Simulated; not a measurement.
# NbGa3: energy and pressure over a range of volumes, part 2 of 2

Aim: scale the cell of NbGa3 up and down at fixed shape and fractional positions, and get the equilibrium volume and bulk modulus with LAPW, PAW and all-electron datasets made for the crystal.

DFT LDA; a database cell (COD). «Crystal datasets» are all-electron PAW datasets made for this crystal.

### 9 Volume × 1.01, PAW

Contents of input.yaml:

```yaml
crystal:
  lattice:
    - [-1.9028007107, 1.9028007107, 4.366910073]
    - [1.9028007107, -1.9028007107, 4.366910073]
    - [1.9028007107, 1.9028007107, -4.366910073]
  atoms:
    - { symbol: Nb, position: [0.0, 0.0, 0.0] }
    - { symbol: Ga, position: [0.5, 0.5, 0.0] }
    - { symbol: Ga, position: [0.75, 0.25, 0.5] }
    - { symbol: Ga, position: [0.25, 0.75, 0.5] }
kpoints:
  mp_grid: { grid: [14, 14, 14] }
scf:
  occupations: { method: fermi_dirac, width: 0.05 }
hamiltonian:
  xc: lda
  pseudopotentials: { kind: paw }
output:
  forces: true
  stress: true
  eigenvalues: true
  efg: { contact_densities: true }
  write_density: true
  write_potential: true
  elf: true
  volumetric_format: npy
```

The run is started by

```console
> dft run input.yaml --threads 1 --pin off --max-ram 4096MiB --backend cpu --events-out ev --progress --plain --runs-dir out
```

Standard output, shortened:

```text
Nb: output.efg is read without spin–orbit coupling, which moves field gradients at and beside such atoms by some per cent and up to a factor of two; PAW files take it under magnetization.noncollinear and magnetization.spin_orbit
[...]
Pseudopotentials: kind: paw
Pseudopotential: Nb, paw, valence charge 13, recommended cutoff 420 eV (normal)
Pseudopotential: Ga, paw, valence charge 13, recommended cutoff 420 eV (normal)
Functional definition: SPW92
[...]
Crystal: 4 atoms, lattice volume = 63.244 Å³
Basis set: ecut = 420 eV, 1251 PW (Γ)
Bands: 32, of which v1, the nominal top of the filled ones, is band 26 counted from 1 (25 counted from 0)
Symmetry: 16 space group operations
Space group: I4/mmm (ITA 139), of the structure as read, at distance tolerance 4.0e-5 Å
k-points: 244 of 2744
[...]
--- Stress (GPa, compression-positive) ---
       -7.079960       0.000000       0.000000
        0.000000      -7.079960      -0.000000
        0.000000      -0.000000      -5.708517
  P = ⅓ Tr σ = -6.6228 GPa (-66.228 kbar)
--- PAW observables at the nuclei: V_zz in 10²¹ V/m², potentials from the cell's mean, atoms counted from 1 ---
  atom   1  Nb V_zz =    -6.880855   η = 0.0000   by run symmetry: allowed
            electrostatic potential = -6141.280531 V   contact ρ = 538554.113996 e/Å³
  atom   2  Ga V_zz =   +12.077616   η = 0.0000   by run symmetry: allowed
            electrostatic potential = -4138.082274 V   contact ρ = 186484.108048 e/Å³
  atom   3  Ga V_zz =    -2.596210   η = 0.0000   by run symmetry: allowed
            electrostatic potential = -4138.093498 V   contact ρ = 186469.659397 e/Å³
  atom   4  Ga V_zz =    -2.596210   η = 0.0000   by run symmetry: allowed
            electrostatic potential = -4138.093498 V   contact ρ = 186469.659397 e/Å³
--- Band table (eV; the first three rows and the last of 244) ---
[...]
```

Wall time 42 s (1 thread of Arm Neoverse V1, shared host); peak memory 0.62 GiB.

Result: pressure -6.62 GPa; no gap; Vzz Nb1 -6.88 (η = 0.00), Ga2 12.08 (η = 0.00), Ga3 -2.60 (η = 0.00) (10²¹ V/m²).

### 10 Volume × 1.01, crystal datasets

input.yaml, as its differences from that of step 9:

```diff
@@ -16,3 +16,3 @@
   xc: lda
-  pseudopotentials: { kind: paw }
+  pseudopotentials: { kind: all_electron, datasets: crystal }
 output:
@@ -22,5 +22 @@
   efg: { contact_densities: true }
-  write_density: true
-  write_potential: true
-  elf: true
-  volumetric_format: npy
```

The run is started by

```console
> dft run input.yaml --threads 1 --pin off --max-ram 4096MiB --backend cpu --events-out ev --progress --plain --runs-dir out
```

Standard output, shortened:

```text
[...]
Nb: output.efg is read without spin–orbit coupling, which moves field gradients at and beside such atoms by some per cent and up to a factor of two; PAW files take it under magnetization.noncollinear and magnetization.spin_orbit
[...]
[... 1 set-up line as earlier in the session ...]
Pseudopotential: Nb, paw, valence charge 13, recommended cutoff 260 eV (normal), Koelling and Harmon's equation, gaussian nucleus
Pseudopotential: Ga, paw, valence charge 13, recommended cutoff 260 eV (normal), Koelling and Harmon's equation, gaussian nucleus
[... 1 set-up line as earlier in the session ...]
[...]
Crystal: 4 atoms, lattice volume = 63.244 Å³
Basis set: ecut = 260 eV, 583 PW (Γ)
Bands: 32, of which v1, the nominal top of the filled ones, is band 26 counted from 1 (25 counted from 0)
[... 2 set-up lines as earlier in the session ...]
[...]
--- Stress (GPa, compression-positive) ---
       -7.043426       0.000000       0.000000
        0.000000      -7.043426       0.000000
        0.000000      -0.000000      -5.675725
  P = ⅓ Tr σ = -6.5875 GPa (-65.875 kbar)
--- PAW observables at the nuclei: V_zz in 10²¹ V/m², potentials from the cell's mean, atoms counted from 1 ---
  atom   1  Nb V_zz =    -7.007185   η = 0.0000   by run symmetry: allowed
            electrostatic potential = -6137.225512 V   contact ρ = 538603.121621 e/Å³
  atom   2  Ga V_zz =   +12.041899   η = 0.0000   by run symmetry: allowed
            electrostatic potential = -4134.645152 V   contact ρ = 186550.703441 e/Å³
  atom   3  Ga V_zz =    -2.621430   η = 0.0000   by run symmetry: allowed
            electrostatic potential = -4134.665330 V   contact ρ = 186536.240523 e/Å³
  atom   4  Ga V_zz =    -2.621430   η = 0.0000   by run symmetry: allowed
            electrostatic potential = -4134.665330 V   contact ρ = 186536.240523 e/Å³
--- Band table (eV; the first three rows and the last of 244) ---
[... band rows left out ...]
[...]
```

Wall time 1.9 min (1 thread of Arm Neoverse V1, shared host); peak memory 1.4 GiB.

Result: pressure -6.59 GPa; no gap; Vzz Nb1 -7.01 (η = 0.00), Ga2 12.04 (η = 0.00), Ga3 -2.62 (η = 0.00) (10²¹ V/m²).

### 11 Volume × 1.04, LAPW

Contents of input.yaml:

```yaml
crystal:
  lattice:
    - [-1.9214568093, 1.9214568093, 4.4097256472]
    - [1.9214568093, -1.9214568093, 4.4097256472]
    - [1.9214568093, 1.9214568093, -4.4097256472]
  atoms:
    - { symbol: Nb, position: [0.0, 0.0, 0.0] }
    - { symbol: Ga, position: [0.5, 0.5, 0.0] }
    - { symbol: Ga, position: [0.75, 0.25, 0.5] }
    - { symbol: Ga, position: [0.25, 0.75, 0.5] }
kpoints:
  mp_grid: { grid: [14, 14, 14] }
  band_path:
    path:
      - [0.0, 0.0, 0.0]
      - [0.0, 0.0, 0.5]
      - [0.25, 0.25, 0.25]
      - [0.0, 0.5, 0.0]
      - [0.0, 0.0, 0.0]
      - [0.5, 0.5, -0.5]
      - [0.2974655067, 0.7025344933, -0.2974655067]
      - [-0.2974655067, 0.2974655067, 0.2974655067]
      - [0.0, 0.0, 0.0]
    npoints: 5
scf:
  occupations: { method: fermi_dirac, width: 0.05 }
hamiltonian:
  xc: lda
  pseudopotentials: { kind: all_electron, lapw: { basis_error: 0.0005 } }
output:
  forces: true
  stress: true
  eigenvalues: true
```

The run is started by

```console
> dft run input.yaml --threads 1 --pin off --max-ram 4096MiB --backend cpu --events-out ev --progress --plain --runs-dir out
```

Standard output, shortened:

```text
LAPW: plane waves up to 8.416 Å⁻¹, error target 5.0e-4 eV per atom; small_component_spin mean_spin; Ga in spheres of 1.359 Å, 21 of its electrons in bands, Dirac shells []; Nb in spheres of 1.359 Å, 29 of its electrons in bands, Dirac shells []
[...]
[... 4 set-up lines as earlier in the session ...]
[...]
Crystal: 4 atoms, lattice volume = 65.123 Å³
Basis set: ecut = 269.86269474365605 eV, 631 PW (Γ), FFT grids on a1+a3, a2+a3, a3, exchange–correlation at level 2
Bands: 56, of which v1, the nominal top of the filled ones, is band 46 counted from 1 (45 counted from 0)
[... 1 set-up line as earlier in the session ...]
[...]
SCF iter  11: F=-262309.236511 eV  HF=-262309.236511 eV  |F-HF|=1.00e-8  |Δ(HF+E_count)|=   3.11e-8  Δρ=4.25e-6  dr2=1.03e-8  ethr=2.48e-10  ⟨swp⟩=2.0  Hψ=39372  notcnv=0
[...]
NSCF: frozen V_eff on 41 k-points
SCF converged after 11 iterations
Free energy (F): -262309.236511 eV
[...]
E sigma→0 (E₀):  -262309.233281 eV
Entropy (-TS):   -0.006459 eV (-1.615 meV/atom)
Fermi energy:    16.231339 eV
[...]
--- Forces (eV/Å), atoms counted from 1 ---
  atom   1  Nb     0.00000000     0.00000000     0.00000000
  atom   2  Ga    -0.00000000     0.00000000    -0.00000000
  atom   3  Ga     0.00000000    -0.00000000     0.00000000
  atom   4  Ga     0.00000000     0.00000000     0.00000000
[...]
--- Stress (GPa, compression-positive) ---
      -10.219171      -0.000000       0.000000
       -0.000000     -10.219171      -0.000000
        0.000000      -0.000000      -8.667148
  P = ⅓ Tr σ = -9.7018 GPa (-97.018 kbar)
--- Band table (eV; the first three rows and the last of 244) ---
[...]
```

It took 5.4 min on 1 thread of Arm Neoverse V1, shared host; peak memory 1.9 GiB.

Result: pressure -9.70 GPa; no gap.

### 12 Volume × 1.04, PAW

Contents of input.yaml:

```yaml
crystal:
  lattice:
    - [-1.9214568093, 1.9214568093, 4.4097256472]
    - [1.9214568093, -1.9214568093, 4.4097256472]
    - [1.9214568093, 1.9214568093, -4.4097256472]
  atoms:
    - { symbol: Nb, position: [0.0, 0.0, 0.0] }
    - { symbol: Ga, position: [0.5, 0.5, 0.0] }
    - { symbol: Ga, position: [0.75, 0.25, 0.5] }
    - { symbol: Ga, position: [0.25, 0.75, 0.5] }
kpoints:
  mp_grid: { grid: [14, 14, 14] }
scf:
  occupations: { method: fermi_dirac, width: 0.05 }
hamiltonian:
  xc: lda
  pseudopotentials: { kind: paw }
output:
  forces: true
  stress: true
  eigenvalues: true
  efg: { contact_densities: true }
```

The run is started by

```console
> dft run input.yaml --threads 1 --pin off --max-ram 4096MiB --backend cpu --events-out ev --progress --plain --runs-dir out
```

Standard output, shortened:

```text
Nb: output.efg is read without spin–orbit coupling, which moves field gradients at and beside such atoms by some per cent and up to a factor of two; PAW files take it under magnetization.noncollinear and magnetization.spin_orbit
[...]
[... 4 set-up lines as earlier in the session ...]
[...]
Crystal: 4 atoms, lattice volume = 65.123 Å³
Basis set: ecut = 420 eV, 1315 PW (Γ)
Bands: 32, of which v1, the nominal top of the filled ones, is band 26 counted from 1 (25 counted from 0)
[... 2 set-up lines as earlier in the session ...]
k-points: 244 of 2744
[...]
--- Stress (GPa, compression-positive) ---
      -10.250550       0.000000       0.000000
        0.000000     -10.250550      -0.000000
        0.000000       0.000000      -8.696596
  P = ⅓ Tr σ = -9.7326 GPa (-97.326 kbar)
--- PAW observables at the nuclei: V_zz in 10²¹ V/m², potentials from the cell's mean, atoms counted from 1 ---
  atom   1  Nb V_zz =    -6.727286   η = 0.0000   by run symmetry: allowed
            electrostatic potential = -6140.596265 V   contact ρ = 538553.760936 e/Å³
  atom   2  Ga V_zz =   +11.847981   η = 0.0000   by run symmetry: allowed
            electrostatic potential = -4137.512175 V   contact ρ = 186484.132549 e/Å³
  atom   3  Ga V_zz =    -2.513000   η = 0.0000   by run symmetry: allowed
            electrostatic potential = -4137.529540 V   contact ρ = 186470.289724 e/Å³
  atom   4  Ga V_zz =    -2.513000   η = 0.0000   by run symmetry: allowed
            electrostatic potential = -4137.529540 V   contact ρ = 186470.289724 e/Å³
--- Band table (eV; the first three rows and the last of 244) ---
[...]
```

Run time: 39 s. Hardware: 1 thread of Arm Neoverse V1, shared host; peak memory 0.64 GiB.

Read from it: pressure -9.73 GPa; no gap; Vzz Nb1 -6.73 (η = 0.00), Ga2 11.85 (η = 0.00), Ga3 -2.51 (η = 0.00) (10²¹ V/m²).

### 13 Volume × 1.04, crystal datasets

input.yaml, as its differences from that of step 12:

```diff
@@ -16,3 +16,3 @@
   xc: lda
-  pseudopotentials: { kind: paw }
+  pseudopotentials: { kind: all_electron, datasets: crystal }
 output:
```

The run is started by

```console
> dft run input.yaml --threads 1 --pin off --max-ram 4096MiB --backend cpu --events-out ev --progress --plain --runs-dir out
```

Standard output, shortened:

```text
[...]
Nb: output.efg is read without spin–orbit coupling, which moves field gradients at and beside such atoms by some per cent and up to a factor of two; PAW files take it under magnetization.noncollinear and magnetization.spin_orbit
[...]
[... 4 set-up lines as earlier in the session ...]
[...]
Crystal: 4 atoms, lattice volume = 65.123 Å³
Basis set: ecut = 260 eV, 607 PW (Γ)
Bands: 32, of which v1, the nominal top of the filled ones, is band 26 counted from 1 (25 counted from 0)
[... 2 set-up lines as earlier in the session ...]
[...]
--- Stress (GPa, compression-positive) ---
      -10.217989       0.000000       0.000000
        0.000000     -10.217989      -0.000000
        0.000000       0.000000      -8.667054
  P = ⅓ Tr σ = -9.7010 GPa (-97.010 kbar)
--- PAW observables at the nuclei: V_zz in 10²¹ V/m², potentials from the cell's mean, atoms counted from 1 ---
  atom   1  Nb V_zz =    -6.844448   η = 0.0000   by run symmetry: allowed
            electrostatic potential = -6136.549208 V   contact ρ = 538602.791884 e/Å³
  atom   2  Ga V_zz =   +11.810835   η = 0.0000   by run symmetry: allowed
            electrostatic potential = -4134.078099 V   contact ρ = 186550.727702 e/Å³
  atom   3  Ga V_zz =    -2.536114   η = 0.0000   by run symmetry: allowed
            electrostatic potential = -4134.103629 V   contact ρ = 186536.877441 e/Å³
  atom   4  Ga V_zz =    -2.536114   η = 0.0000   by run symmetry: allowed
            electrostatic potential = -4134.103629 V   contact ρ = 186536.877441 e/Å³
--- Band table (eV; the first three rows and the last of 244) ---
[... band rows left out ...]
[...]
```

It took 1.9 min on 1 thread of Arm Neoverse V1, shared host; peak memory 1.4 GiB.

In short: pressure -9.70 GPa; no gap; Vzz Nb1 -6.84 (η = 0.00), Ga2 11.81 (η = 0.00), Ga3 -2.54 (η = 0.00) (10²¹ V/m²).

### 14 The equation of state

```
          method  volume (Å³/atom)  F above the lowest (meV/atom)  pressure (GPa)  Vzz Nb1 (10²¹ V/m²)  Vzz Ga2 (10²¹ V/m²)  Vzz Ga3 (10²¹ V/m²)
            LAPW            14.715                            0.4            3.29                    –                    –                    –
            LAPW            15.341                            0.0           -2.86                    –                    –                    –
            LAPW            15.811                           14.0           -6.59                    –                    –                    –
            LAPW            16.281                           38.0           -9.70                    –                    –                    –
             PAW            14.715                            0.2            3.25                -7.33                12.66                -2.85
             PAW            15.341                            0.0           -2.89                -7.05                12.33                -2.70
             PAW            15.811                           14.1           -6.62                -6.88                12.08                -2.60
             PAW            16.281                           38.2           -9.73                -6.73                11.85                -2.51
crystal datasets            14.715                              –            3.30                -7.44                12.61                -2.87
crystal datasets            15.341                              –           -2.85                -7.18                12.28                -2.72
crystal datasets            15.811                              –           -6.59                -7.01                12.04                -2.62
crystal datasets            16.281                              –           -9.70                -6.84                11.81                -2.54
```

### 15 Results

The summary covers parts 1 to 2.

| quantity | value |
| --- | --- |
| equilibrium volume (LAPW) | 15.032 Å³/atom |
| bulk modulus (LAPW) | 147 GPa |
| its pressure derivative (LAPW) | 4.8 |
| equilibrium volume (PAW) | 15.028 Å³/atom |
| bulk modulus (PAW) | 147 GPa |
| its pressure derivative (PAW) | 4.8 |
| equilibrium volume (crystal datasets) | 15.032 Å³/atom |
| bulk modulus (crystal datasets) | 147 GPa |
| its pressure derivative (crystal datasets) | 4.8 |

A third-order Birch-Murnaghan fit to the LAPW pressures puts zero pressure at 15.03 Å³/atom, -4.0 % from the given cell, with a bulk modulus of 147 GPa. Shape and positions are held, so a fully relaxed modulus can be lower. PAW's volume lies -0.03 % and its modulus less than 0.1 % from LAPW's. No thermal or zero-point expansion is included.
